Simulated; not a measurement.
# BRu3: a trial structure relaxed

The task: take a trial cell of BRu3 to zero force and stress.

Method: DFT PBE, scalar-relativistic, plane waves, PAW.

### Step 1. The system as given

The structure is tetragonal, space group P4/mmm (No. 123). The conventional cell has a = 2.850 Å, b = 2.850 Å, c = 5.776 Å, α = 90.00°, β = 90.00°, γ = 90.00°. B (site symmetry 4/mmm) has 8 Ru at 2.47 Å in its first shell of neighbours. Around Ru (site symmetry 4mm) lie 4 B at 2.47 Å and 4 Ru at 2.49 Å. 

As a file:

```
B Ru
1.0
     2.85010    0.00000    0.00000
     0.00000    2.85010    0.00000
     0.00000    0.00000    5.77604
B Ru
1 3
Cartesian
  1.4251 1.4251 2.8880
  0.0000 0.0000 4.3171
  0.0000 0.0000 1.4589
  1.4251 1.4251 0.0000
```

A structure generator made this guess: species swapped into a database cell of MnFe3 (P4/mmm, No. 123), with B on the Mn sites and Ru on the Fe sites. Its size is a rough estimate.

### Step 2. The guess as it stands, on a coarse mesh

Contents of input.yaml:

```yaml
crystal:
  lattice:
    - [2.85010211, 0.0, 0.0]
    - [0.0, 2.85010211, 0.0]
    - [0.0, 0.0, 5.77603814]
  atoms:
    - { symbol: B, position: [0.5, 0.5, 0.5] }
    - { symbol: Ru, position: [0.0, 0.0, 0.74742275] }
    - { symbol: Ru, position: [0.0, 0.0, 0.25257725] }
    - { symbol: Ru, position: [0.5, 0.5, 0.0] }
basis:
  ecutwfc: 420
kpoints:
  mp_grid: { grid: [6, 6, 4] }
hamiltonian:
  xc: pbe
scf:
  occupations: { method: gaussian, width: 0.1 }
  lower_state_search: "off"
output:
  forces: true
  stress: true
  eigenvalues: true
```

Started as:

```bash
$ dft run input.yaml --threads 1 --pin off --max-ram 2560MiB --backend cpu --events-out ev --progress --plain --runs-dir out
```

The log of the run (excerpt; [...] marks lines left out):

```text
[...]
SCF converged after 6 iterations
Free energy (F): -17789.749729 eV
[...]
E sigma→0 (E₀):  -17789.740446 eV
Entropy (-TS):   -0.018565 eV (-4.641 meV/atom)
Fermi energy:    22.650555 eV
[...]
--- Forces (eV/Å), atoms counted from 1 ---
  atom   1  B      0.00000000    -0.00000000     0.00000000
  atom   2  Ru     0.00000000     0.00000000    -6.42830732
  atom   3  Ru     0.00000000     0.00000000     6.42830732
  atom   4  Ru     0.00000000    -0.00000000     0.00000000
[...]
--- Stress (GPa, compression-positive) ---
       12.256845       0.000000       0.000000
        0.000000      12.256845       0.000000
        0.000000       0.000000      30.294090
  P = ⅓ Tr σ = 18.2693 GPa (182.693 kbar)
--- Band table (eV; the first three rows and the last of 30) ---
[...]
```

It took 2.1 s on 1 thread of Intel Xeon Platinum 8259CL at 2.50GHz (Skylake/Cascade Lake), shared host; peak memory 0.35 GiB.

The probe gives pressure 18.3 GPa, largest force 6.43 eV/Å, gap on this mesh none (metal). A cheap, loose relaxation comes first.

### Step 3. Rough relaxation on the coarse mesh

Edit input.yaml of step 2 so:

```diff
@@ -23 +23,6 @@
   eigenvalues: true
+relax:
+  adjacent_minimum: "off"
+  f_tol: 0.04
+  max_steps: 70
+  cell: { stress_tol: 0.4 }
```

Started as:

```bash
$ dft run input.yaml --threads 1 --pin off --max-ram 2560MiB --backend cpu --events-out ev --progress --plain --runs-dir out
```

The log of the run:

```text
Warning: RAYON_NUM_THREADS=1 ignored (pool sized by the plan → 1); use --threads N
Engine: dft, x86_64-unknown-linux-gnu
Pseudopotentials: kind: paw
Pseudopotential: B, paw, valence charge 3, recommended cutoff 420 eV (normal), B.paw
Pseudopotential: Ru, paw, valence charge 16, recommended cutoff 420 eV (normal), Ru.paw
Functional definition: PBE
  parameter kappa = 0.804
  parameter beta = 0.06672455060314922
  exchange = pbe_x(kappa = kappa, mu = beta*pi^2/3)
  correlation = pbe_c(beta = beta)
Crystal: 4 atoms, lattice volume = 46.919 Å³
Basis set: ecut = 420 eV, 927 PW (Γ), exchange–correlation on 40×40×80 points (8 copies of the dense FFT grid, shifted against one another)
Bands: 31, of which v1, the nominal top of the filled ones, is band 26 counted from 1 (25 counted from 0)
Symmetry: 16 space group operations
Space group: P4/mmm (ITA 123), of the structure as read, at distance tolerance 3.6e-5 Å
k-points: 30 of 144
Non-local potential: B, projectors of the file, l = 0: 2, l = 1: 2, l = 2: 1
Non-local potential: Ru, projectors of the file, l = 0: 3, l = 1: 2, l = 2: 2, l = 3: 1
PAW form: soft (Blöchl's): semilocal exchange-correlation on the pseudo side does not see the compensation charge
PAW one-centre angular grid: B, 110 points (default); XC on 64 Gauss nodes
PAW one-centre angular grid: Ru, 590 points (default); XC on 64 Gauss nodes
Initial density: superposition of atomic densities (neutral atoms: chi_scale 0, normalization atom), corrected by the library's trained network
Initial wavefunctions: pseudopotential atomic-orbital guess
Functional: x = pbe(κ = 0.804, μ = 0.2195149727645171), c = pbe(β = 0.06672455060314922)
SCF iter   1: F=—  HF=-17789.757708 eV  |F-HF|=—  |Δ(HF+E_count)|=         —  Δρ=1.36e-2  dr2=3.58e-2  ethr=1.77e-3  ⟨swp⟩=5.2  Hψ=3388  notcnv=0
preconditioner: auto → Kerker (q_TF=auto, 2.766 Å⁻¹)  [metal: Δε(μ)=0.026 eV  Ē_g=5.686 eV  σ=0.100 eV  W_gap=0.14  n_scr=16 (ndim 8)  ℏωp=28.2 eV  f_vac=0.000  D(μ)=3.46/eV (n_scr^D=38)]
SCF iter   2: F=—  HF=-17789.751338 eV  |F-HF|=—  |Δ(HF+E_count)|=   6.37e-3  Δρ=5.67e-3  dr2=8.37e-3  ethr=7.01e-5  ⟨swp⟩=1.5  Hψ=1348  notcnv=0
SCF iter   3: F=—  HF=-17789.749671 eV  |F-HF|=—  |Δ(HF+E_count)|=   1.67e-3  Δρ=1.15e-3  dr2=5.56e-4  ethr=1.64e-5  ⟨swp⟩=2.3  Hψ=1602  notcnv=0
SCF iter   4: F=—  HF=-17789.749573 eV  |F-HF|=—  |Δ(HF+E_count)|=   9.83e-5  Δρ=2.56e-4  dr2=3.07e-5  ethr=1.09e-6  ⟨swp⟩=2.1  Hψ=1283  notcnv=0
SCF iter   5: F=—  HF=-17789.749729 eV  |F-HF|=—  |Δ(HF+E_count)|=   1.56e-4  Δρ=7.02e-5  dr2=1.42e-6  ethr=6.02e-8  ⟨swp⟩=2.0  Hψ=1409  notcnv=0
SCF iter   6: F=-17789.749729 eV  HF=-17789.749729 eV  |F-HF|=3.20e-8  |Δ(HF+E_count)|=   1.31e-7  Δρ=1.34e-5  dr2=8.21e-8  ethr=1.96e-10  ⟨swp⟩=4.4  Hψ=4238  notcnv=0
SCF 1 converged in 6 iterations: F = -17789.749729 eV  dr2 = 8.21e-8
relax step   1: F+E_penalty+E_count = -17789.74972863 eV  Δ(F+E_penalty+E_count) = +0.000e0 eV  max|allowed force component| = 6.428e0 eV/Å  Δτ_max = 0.0000 Å  P = +18.269 GPa  Ω = 46.919 Å³  (6 SCF iters, dr2 threshold 1.00e-7 eV, accepted)
Crystal: 4 atoms, lattice volume = 47.899 Å³
Initial density: handed on by an earlier stage of this run
Initial wavefunctions: those handed on with the density
SCF iter   1: F=—  HF=-17791.564739 eV  |F-HF|=—  |Δ(HF+E_count)|=         —  Δρ=4.00e-2  dr2=1.88e0  ethr=3.10e-3  ⟨swp⟩=5.4  Hψ=3375  notcnv=0
preconditioner: auto → Kerker (q_TF=auto, 2.757 Å⁻¹)  [metal: Δε(μ)=0.016 eV  Ē_g=5.559 eV  σ=0.100 eV  W_gap=0.09  n_scr=16 (ndim 8)  ℏωp=27.9 eV  f_vac=0.000  D(μ)=3.70/eV (n_scr^D=38)]
SCF iter   2: F=—  HF=-17791.456153 eV  |F-HF|=—  |Δ(HF+E_count)|=   1.09e-1  Δρ=2.15e-2  dr2=6.43e-1  ethr=3.10e-3  ⟨swp⟩=1.0  Hψ=1170  notcnv=0  defer=5
SCF iter   3: F=—  HF=-17791.400052 eV  |F-HF|=—  |Δ(HF+E_count)|=   5.61e-2  Δρ=3.10e-3  dr2=1.47e-2  ethr=1.26e-3  ⟨swp⟩=2.0  Hψ=1102  notcnv=0  defer=14
SCF iter   4: F=—  HF=-17791.397267 eV  |F-HF|=—  |Δ(HF+E_count)|=   2.78e-3  Δρ=7.66e-4  dr2=8.95e-4  ethr=2.89e-5  ⟨swp⟩=1.7  Hψ=1319  notcnv=0  defer=18
SCF iter   5: F=—  HF=-17791.397170 eV  |F-HF|=—  |Δ(HF+E_count)|=   9.67e-5  Δρ=2.27e-4  dr2=1.57e-5  ethr=1.76e-6  ⟨swp⟩=2.1  Hψ=1339  notcnv=0  defer=19
SCF iter   6: F=—  HF=-17791.397288 eV  |F-HF|=—  |Δ(HF+E_count)|=   1.17e-4  Δρ=5.61e-5  dr2=1.22e-6  ethr=3.09e-8  ⟨swp⟩=2.1  Hψ=1508  notcnv=0  defer=19
SCF iter   7: F=-17791.397288 eV  HF=-17791.397288 eV  |F-HF|=2.80e-8  |Δ(HF+E_count)|=   8.04e-8  Δρ=1.36e-5  dr2=6.99e-8  ethr=7.84e-10  ⟨swp⟩=7.2  Hψ=3580  notcnv=0
SCF 2 converged in 7 iterations: F = -17791.397288 eV  dr2 = 6.99e-8
relax step   2: F+E_penalty+E_count = -17791.39728784 eV  Δ(F+E_penalty+E_count) = -1.648e0 eV  max|allowed force component| = 7.539e-1 eV/Å  Δτ_max = 0.1962 Å  P = -1.956 GPa  Ω = 47.899 Å³  energy of the carried Pulay correction = -7.376e-4 eV  (7 SCF iters, dr2 threshold 4.00e-7 eV, accepted)
Crystal: 4 atoms, lattice volume = 46.115 Å³
Basis set: ecut = 420 eV, 921 PW (Γ), exchange–correlation on 40×40×80 points (8 copies of the dense FFT grid, shifted against one another)
iter 1 solved again at ethr=5.37e-4 eV; its pass at ethr=3.10e-3 eV (dr2=2.74e-1 eV) is discarded
SCF iter   1: F=—  HF=-17791.883597 eV  |F-HF|=—  |Δ(HF+E_count)|=         —  Δρ=1.84e-2  dr2=2.71e-1  ethr=5.37e-4  ⟨swp⟩=1.0  Hψ=4848  notcnv=0
preconditioner: auto → Kerker (q_TF=auto, 2.774 Å⁻¹)  [metal: Δε(μ)=0.035 eV  Ē_g=5.873 eV  σ=0.100 eV  W_gap=0.19  n_scr=16 (ndim 8)  ℏωp=28.4 eV  f_vac=0.000  D(μ)=3.47/eV (n_scr^D=38)]
SCF iter   2: F=—  HF=-17791.848949 eV  |F-HF|=—  |Δ(HF+E_count)|=   3.46e-2  Δρ=9.84e-3  dr2=8.90e-2  ethr=5.32e-4  ⟨swp⟩=1.9  Hψ=991  notcnv=0
SCF iter   3: F=—  HF=-17791.833924 eV  |F-HF|=—  |Δ(HF+E_count)|=   1.50e-2  Δρ=1.48e-3  dr2=2.73e-3  ethr=1.75e-4  ⟨swp⟩=2.0  Hψ=1428  notcnv=0
SCF iter   4: F=—  HF=-17791.833533 eV  |F-HF|=—  |Δ(HF+E_count)|=   3.91e-4  Δρ=3.69e-4  dr2=1.18e-4  ethr=5.35e-6  ⟨swp⟩=2.0  Hψ=1374  notcnv=0
SCF iter   5: F=—  HF=-17791.833387 eV  |F-HF|=—  |Δ(HF+E_count)|=   1.45e-4  Δρ=1.08e-4  dr2=1.09e-5  ethr=2.31e-7  ⟨swp⟩=2.2  Hψ=1438  notcnv=0
SCF iter   6: F=-17791.833386 eV  HF=-17791.833386 eV  |F-HF|=9.75e-8  |Δ(HF+E_count)|=   1.49e-6  Δρ=2.10e-5  dr2=2.24e-7  ethr=7.84e-10  ⟨swp⟩=3.6  Hψ=3846  notcnv=0
SCF 3 converged in 6 iterations: F = -17791.833386 eV  dr2 = 2.24e-7
relax step   3: F+E_penalty+E_count = -17791.83338580 eV  Δ(F+E_penalty+E_count) = -4.361e-1 eV  max|allowed force component| = 7.948e-1 eV/Å  Δτ_max = 0.0639 Å  P = +8.027 GPa  Ω = 46.115 Å³  energy of the carried Pulay correction = +6.173e-4 eV  (6 SCF iters, dr2 threshold 4.00e-7 eV, accepted)
[... 11 lines left out ...]
relax step   4: F+E_penalty+E_count = -17791.89252064 eV  Δ(F+E_penalty+E_count) = -5.913e-2 eV  max|allowed force component| = 3.128e-1 eV/Å  Δτ_max = 0.0195 Å  P = -1.479 GPa  Ω = 47.298 Å³  energy of the carried Pulay correction = -2.874e-4 eV  (6 SCF iters, dr2 threshold 4.00e-7 eV, accepted)
[... 12 lines left out ...]
relax step   5: F+E_penalty+E_count = -17791.91286205 eV  Δ(F+E_penalty+E_count) = -2.034e-2 eV  max|allowed force component| = 8.328e-2 eV/Å  Δτ_max = 0.0039 Å  P = -0.667 GPa  Ω = 47.201 Å³  energy of the carried Pulay correction = -2.140e-4 eV  (6 SCF iters, dr2 threshold 4.00e-7 eV, accepted)
[... 11 lines left out ...]
relax step   6: F+E_penalty+E_count = -17791.91344190 eV  Δ(F+E_penalty+E_count) = -5.798e-4 eV  max|allowed force component| = 3.033e-3 eV/Å  Δτ_max = 0.0022 Å  P = +0.149 GPa  Ω = 47.088 Å³  energy of the carried Pulay correction = -1.279e-4 eV  (6 SCF iters, dr2 threshold 4.00e-7 eV, accepted)
[... 13 lines left out ...]
relax step   7: F+E_penalty+E_count = -17791.91646149 eV  Δ(F+E_penalty+E_count) = -3.020e-3 eV  max|allowed force component| = 2.438e-3 eV/Å  Δτ_max = 0.0000 Å  P = +0.298 GPa  Ω = 47.088 Å³  stress off target by 6.24e-1 GPa  SCF on the basis re-selected at this cell (its energy is not comparable with the rows above)  (6 SCF iters)
[... 14 lines left out ...]
relax step   8: F+E_penalty+E_count = -17791.91653832 eV  Δ(F+E_penalty+E_count) = -7.683e-5 eV  max|allowed force component| = 1.755e-3 eV/Å  Δτ_max = 0.0004 Å  P = -0.012 GPa  Ω = 47.134 Å³  energy of the carried Pulay correction = -3.148e-5 eV  (6 SCF iters, dr2 threshold 4.00e-7 eV, accepted)
iter 1 solved again at ethr=5.08e-8 eV; its pass at ethr=3.10e-3 eV (dr2=2.59e-5 eV) is discarded
SCF iter   1: F=—  HF=-17791.916548 eV  |F-HF|=—  |Δ(HF+E_count)|=         —  Δρ=6.06e-6  dr2=2.71e-9  ethr=5.08e-8  ⟨swp⟩=3.0  Hψ=6023  notcnv=0
eigensolver tolerance schedule: the retry pair's looser diagonalisation over-reported the residual by 9564.62 of it (diagonalisation noise at 0.19 of the residual, at the tolerance the schedule requests for it); recorded, not acted on — ethr = c·dr2/N_el stays at c = 1.0e-1
preconditioner: auto → Kerker (q_TF=auto, 2.764 Å⁻¹)  [metal: Δε(μ)=0.039 eV  Ē_g=5.701 eV  σ=0.100 eV  W_gap=0.22  n_scr=16 (ndim 8)  ℏωp=28.1 eV  f_vac=0.000  D(μ)=3.86/eV (n_scr^D=54)]
SCF iter   2: F=—  HF=-17791.916573 eV  |F-HF|=—  |Δ(HF+E_count)|=   2.50e-5  Δρ=3.03e-6  dr2=6.13e-10  ethr=5.31e-12  ⟨swp⟩=3.0  Hψ=2263  notcnv=0
iter 3 did not close the SCF: its close was put off for the readings that it lacked (scf_convergence_deferred on its scf_iter line)
SCF iter   3: F=-17791.916573 eV  HF=-17791.916573 eV  |F-HF|=2.55e-11  |Δ(HF+E_count)|=  9.06e-10  Δρ=5.18e-7  dr2=3.31e-11  ethr=1.20e-12  ⟨swp⟩=2.2  Hψ=1428  notcnv=0
iter 4 did not close the SCF: its close was put off for the readings that it lacked (scf_convergence_deferred on its scf_iter line)
SCF iter   4: F=-17791.916573 eV  HF=-17791.916573 eV  |F-HF|=3.64e-12  |Δ(HF+E_count)|=  3.27e-11  Δρ=1.45e-7  dr2=3.22e-12  ethr=1.00e-12  ⟨swp⟩=1.0  Hψ=930  notcnv=0
iter 5 did not close the SCF: its close was put off for the readings that it lacked (scf_convergence_deferred on its scf_iter line)
SCF iter   5: F=-17791.916573 eV  HF=-17791.916573 eV  |F-HF|=0.00e0  |Δ(HF+E_count)|=  3.64e-12  Δρ=2.06e-8  dr2=3.18e-13  ethr=1.00e-12  ⟨swp⟩=1.0  Hψ=930  notcnv=0
iter 6 did not close the SCF: its close was put off for the readings that it lacked (scf_convergence_deferred on its scf_iter line)
SCF iter   6: F=-17791.916573 eV  HF=-17791.916573 eV  |F-HF|=7.28e-12  |Δ(HF+E_count)|=  3.64e-12  Δρ=4.70e-9  dr2=3.49e-14  ethr=1.00e-12  ⟨swp⟩=1.0  Hψ=930  notcnv=0
SCF iter   7: F=-17791.916573 eV  HF=-17791.916573 eV  |F-HF|=0.00e0  |Δ(HF+E_count)|=  3.64e-12  Δρ=2.18e-9  dr2=1.26e-15  ethr=1.00e-12  ⟨swp⟩=1.0  Hψ=1980  notcnv=0
SCF 9 converged in 7 iterations: F = -17791.916573 eV  dr2 = 1.26e-15
relax step   9: F+E_penalty+E_count = -17791.91657282 eV  Δ(F+E_penalty+E_count) = -3.450e-5 eV  max|allowed force component| = 1.784e-3 eV/Å  Δτ_max = 0.0000 Å  P = -0.014 GPa  Ω = 47.134 Å³  stress off target by 1.43e-2 GPa  SCF on the basis re-selected at this cell (its energy is not comparable with the rows above)  (7 SCF iters)
basis re-selected at this cell: Δ(F+E_penalty+E_count) = -3.450e-5 eV, ΔP = -0.001 GPa vs the last step (what re-selecting the basis moved, of the pressure what is left beyond the Pulay correction that the steps carried, after the strain that the cell walked since its last selection, with what the two solves' SCF thresholds leave and, on support functions, any second-order correction that the steps lacked; it is no measure of the basis error at this ecutwfc). This SCF's stress stands 1.43e-2 GPa from its target on what of the cell is left free (relax.cell.stress_tol is 4.00e-1 GPa) and its largest allowed force component is 1.78e-3 eV/Å (relax.f_tol is 4.00e-2 eV/Å): within both
SCF converged after 7 iterations
Free energy (F): -17791.916573 eV
Harris-Foulkes:  -17791.916573 eV  (|F-HF|=0.00e0)
Internal energy: -17791.897281 eV  (E = F + TS)
E sigma→0 (E₀):  -17791.906927 eV
Entropy (-TS):   -0.019292 eV (-4.823 meV/atom)
Fermi energy:    21.861840 eV
--- Per-component energies (eV) ---
  E_band       = -188.474972
  E_kinetic    = 1589.968661
  E_local      = -4123.797948  (includes V_loc(G=0)·N_el)
  E_nonlocal   = 1040.790707
  E_hartree    = 1364.129261
  E_xc         = -603.933212
  E_vxc        = -756.151438  (∫ρ·V_xc dr)
  E_paw        = -10460.755685  (= ΣΔE_a)
  E_vpaw       = -667.542939  (= ΣTr[D̂ρ^β])
  E_aug_tail   = -0.000534  (compensation charges beyond the density's cutoff)
  E_ewald      = -6598.298530
  E_smearing   = -0.019292  (= −TS)
  E_closure    = -0.000000  (closes the sum)
  Σ components = -17791.916573   (vs F -17791.916573, Δ=0.00e0)
--- Forces (eV/Å), atoms counted from 1 ---
  atom   1  B     -0.00000000     0.00000000     0.00000000
  atom   2  Ru     0.00000000     0.00000000    -0.00178437
  atom   3  Ru    -0.00000000    -0.00000000     0.00178437
  atom   4  Ru     0.00000000    -0.00000000     0.00000000
  max |Σ_I F_I| component: 2.17e-19 eV/Å
--- Stress (GPa, compression-positive) ---
       -0.014275      -0.000000       0.000000
       -0.000000      -0.014275       0.000000
        0.000000       0.000000      -0.012570
  P = ⅓ Tr σ = -0.0137 GPa (-0.137 kbar)
--- Band table (eV; the first three rows and the last of 30) ---
  k-point 0: bands = ["-51.1213", "-50.9913", "-50.9603", "-21.3163", "-21.2572", "-20.9306", "-20.9306", "-20.7108", "-20.7108", "-20.6474", "-20.6474", "-20.5931", "11.2220", "15.3497", "15.5340", "16.2990", "17.4179", "17.7319", "18.6161", "19.5279", "19.5279", "19.9249", "19.9249", "20.7164", "21.6526", "22.2692", "22.4421", "22.9965", "23.3960", "23.3960", "26.3985"]
  k-point 1: bands = ["-51.1137", "-51.0162", "-50.9431", "-21.4428", "-21.0746", "-20.9246", "-20.9246", "-20.7326", "-20.7326", "-20.6497", "-20.6315", "-20.6315", "11.3441", "14.8178", "15.6897", "16.3853", "17.4646", "17.5880", "18.8162", "19.1425", "19.1425", "20.6287", "20.6287", "20.8797", "21.6900", "22.3453", "22.5106", "22.8341", "22.8341", "23.0575", "25.8701"]
  k-point 2: bands = ["-51.1034", "-51.0363", "-50.9332", "-21.4977", "-20.9198", "-20.9179", "-20.9179", "-20.7504", "-20.7504", "-20.7500", "-20.6204", "-20.6204", "11.4858", "14.3941", "15.8364", "16.5072", "17.2136", "17.5661", "18.9613", "18.9613", "18.9646", "21.2867", "21.6496", "21.6496", "21.7362", "21.7916", "21.7916", "22.2512", "22.6294", "23.1070", "25.3145"]
  k-point 29: bands = ["-50.9467", "-50.9353", "-50.8926", "-21.4214", "-21.4214", "-21.1952", "-21.1952", "-21.1855", "-20.9765", "-20.9765", "-20.8422", "-20.8246", "14.3862", "15.3092", "15.3100", "15.3100", "16.3321", "18.5901", "18.5901", "19.2210", "19.3755", "19.3755", "22.2805", "23.7753", "23.7916", "23.8268", "23.9202", "24.4019", "26.3133", "26.3133", "27.3147"]
--- Relaxed structure (7 steps of the walk, 7 accepted, 2 SCFs on fresh bases) ---
  F+E_penalty+E_count = -17791.91657282 eV   max|allowed force component| = 1.784e-3 eV/Å   (the final SCF, on the basis selected at the relaxed cell)
  cell:  # Å, volume = 47.1338 Å³
    - [2.7228506601780174, 3.067564320426255e-34, 0.0]
    - [3.067564320426255e-34, 2.722850660178017, 0.0]
    - [0.0, 0.0, 6.357473902685286]
  atoms:
    - { symbol: B, position: [0.5, 0.5000000000000001, 0.5] }
    - { symbol: Ru, position: [-9.436613043598616e-35, 7.178094991730347e-35, 0.7046447928247516] }
    - { symbol: Ru, position: [1.7593014247716022e-34, 7.184694021830767e-35, 0.2953552071752483] }
    - { symbol: Ru, position: [0.5, 0.5000000000000001, 6.006620572546313e-19] }
```

Wall time 23 s (1 thread of Intel Xeon Platinum 8259CL at 2.50GHz (Skylake/Cascade Lake), shared host); peak memory 0.38 GiB.

Relaxation path:

```
step  E - E(step 1) (eV/cell)  largest force component (eV/Å)  pressure (GPa)  volume (Å³)
   1                   0.0000                          6.4283           18.27        46.92
   2                  -1.6476                          0.7539           -1.96        47.90
   3                  -2.0837                          0.7948            8.03        46.11
   4                  -2.1428                          0.3128           -1.48        47.30
   5                  -2.1631                          0.0833           -0.67        47.20
   6                  -2.1637                          0.0030            0.15        47.09
   7                  -2.1667                          0.0024            0.30        47.09
   8                  -2.1668                          0.0018           -0.01        47.13
   9                  -2.1668                          0.0018           -0.01        47.13
```

Step 1 is the start. Steps 7, 9 each repeat the geometry before them on a plane-wave basis chosen anew, so the energy can jump there without any move.

|  | before | after | change |
| --- | --- | --- | --- |
| a (Å) | 2.850 | 2.723 | -4.5 % |
| b (Å) | 2.850 | 2.723 | -4.5 % |
| c (Å) | 5.776 | 6.357 | +10.1 % |
| volume (Å³/atom) | 11.73 | 11.78 | +0.5 % |
| shortest distance (Å) | 2.471 | 2.324 | -5.9 % |
| space group (0.01 Å) | P4/mmm | P4/mmm | same |

Forces and stress were held to the start's 16 operations: a distortion of lower symmetry was not tested.

(Continued in part 2 of 2.)
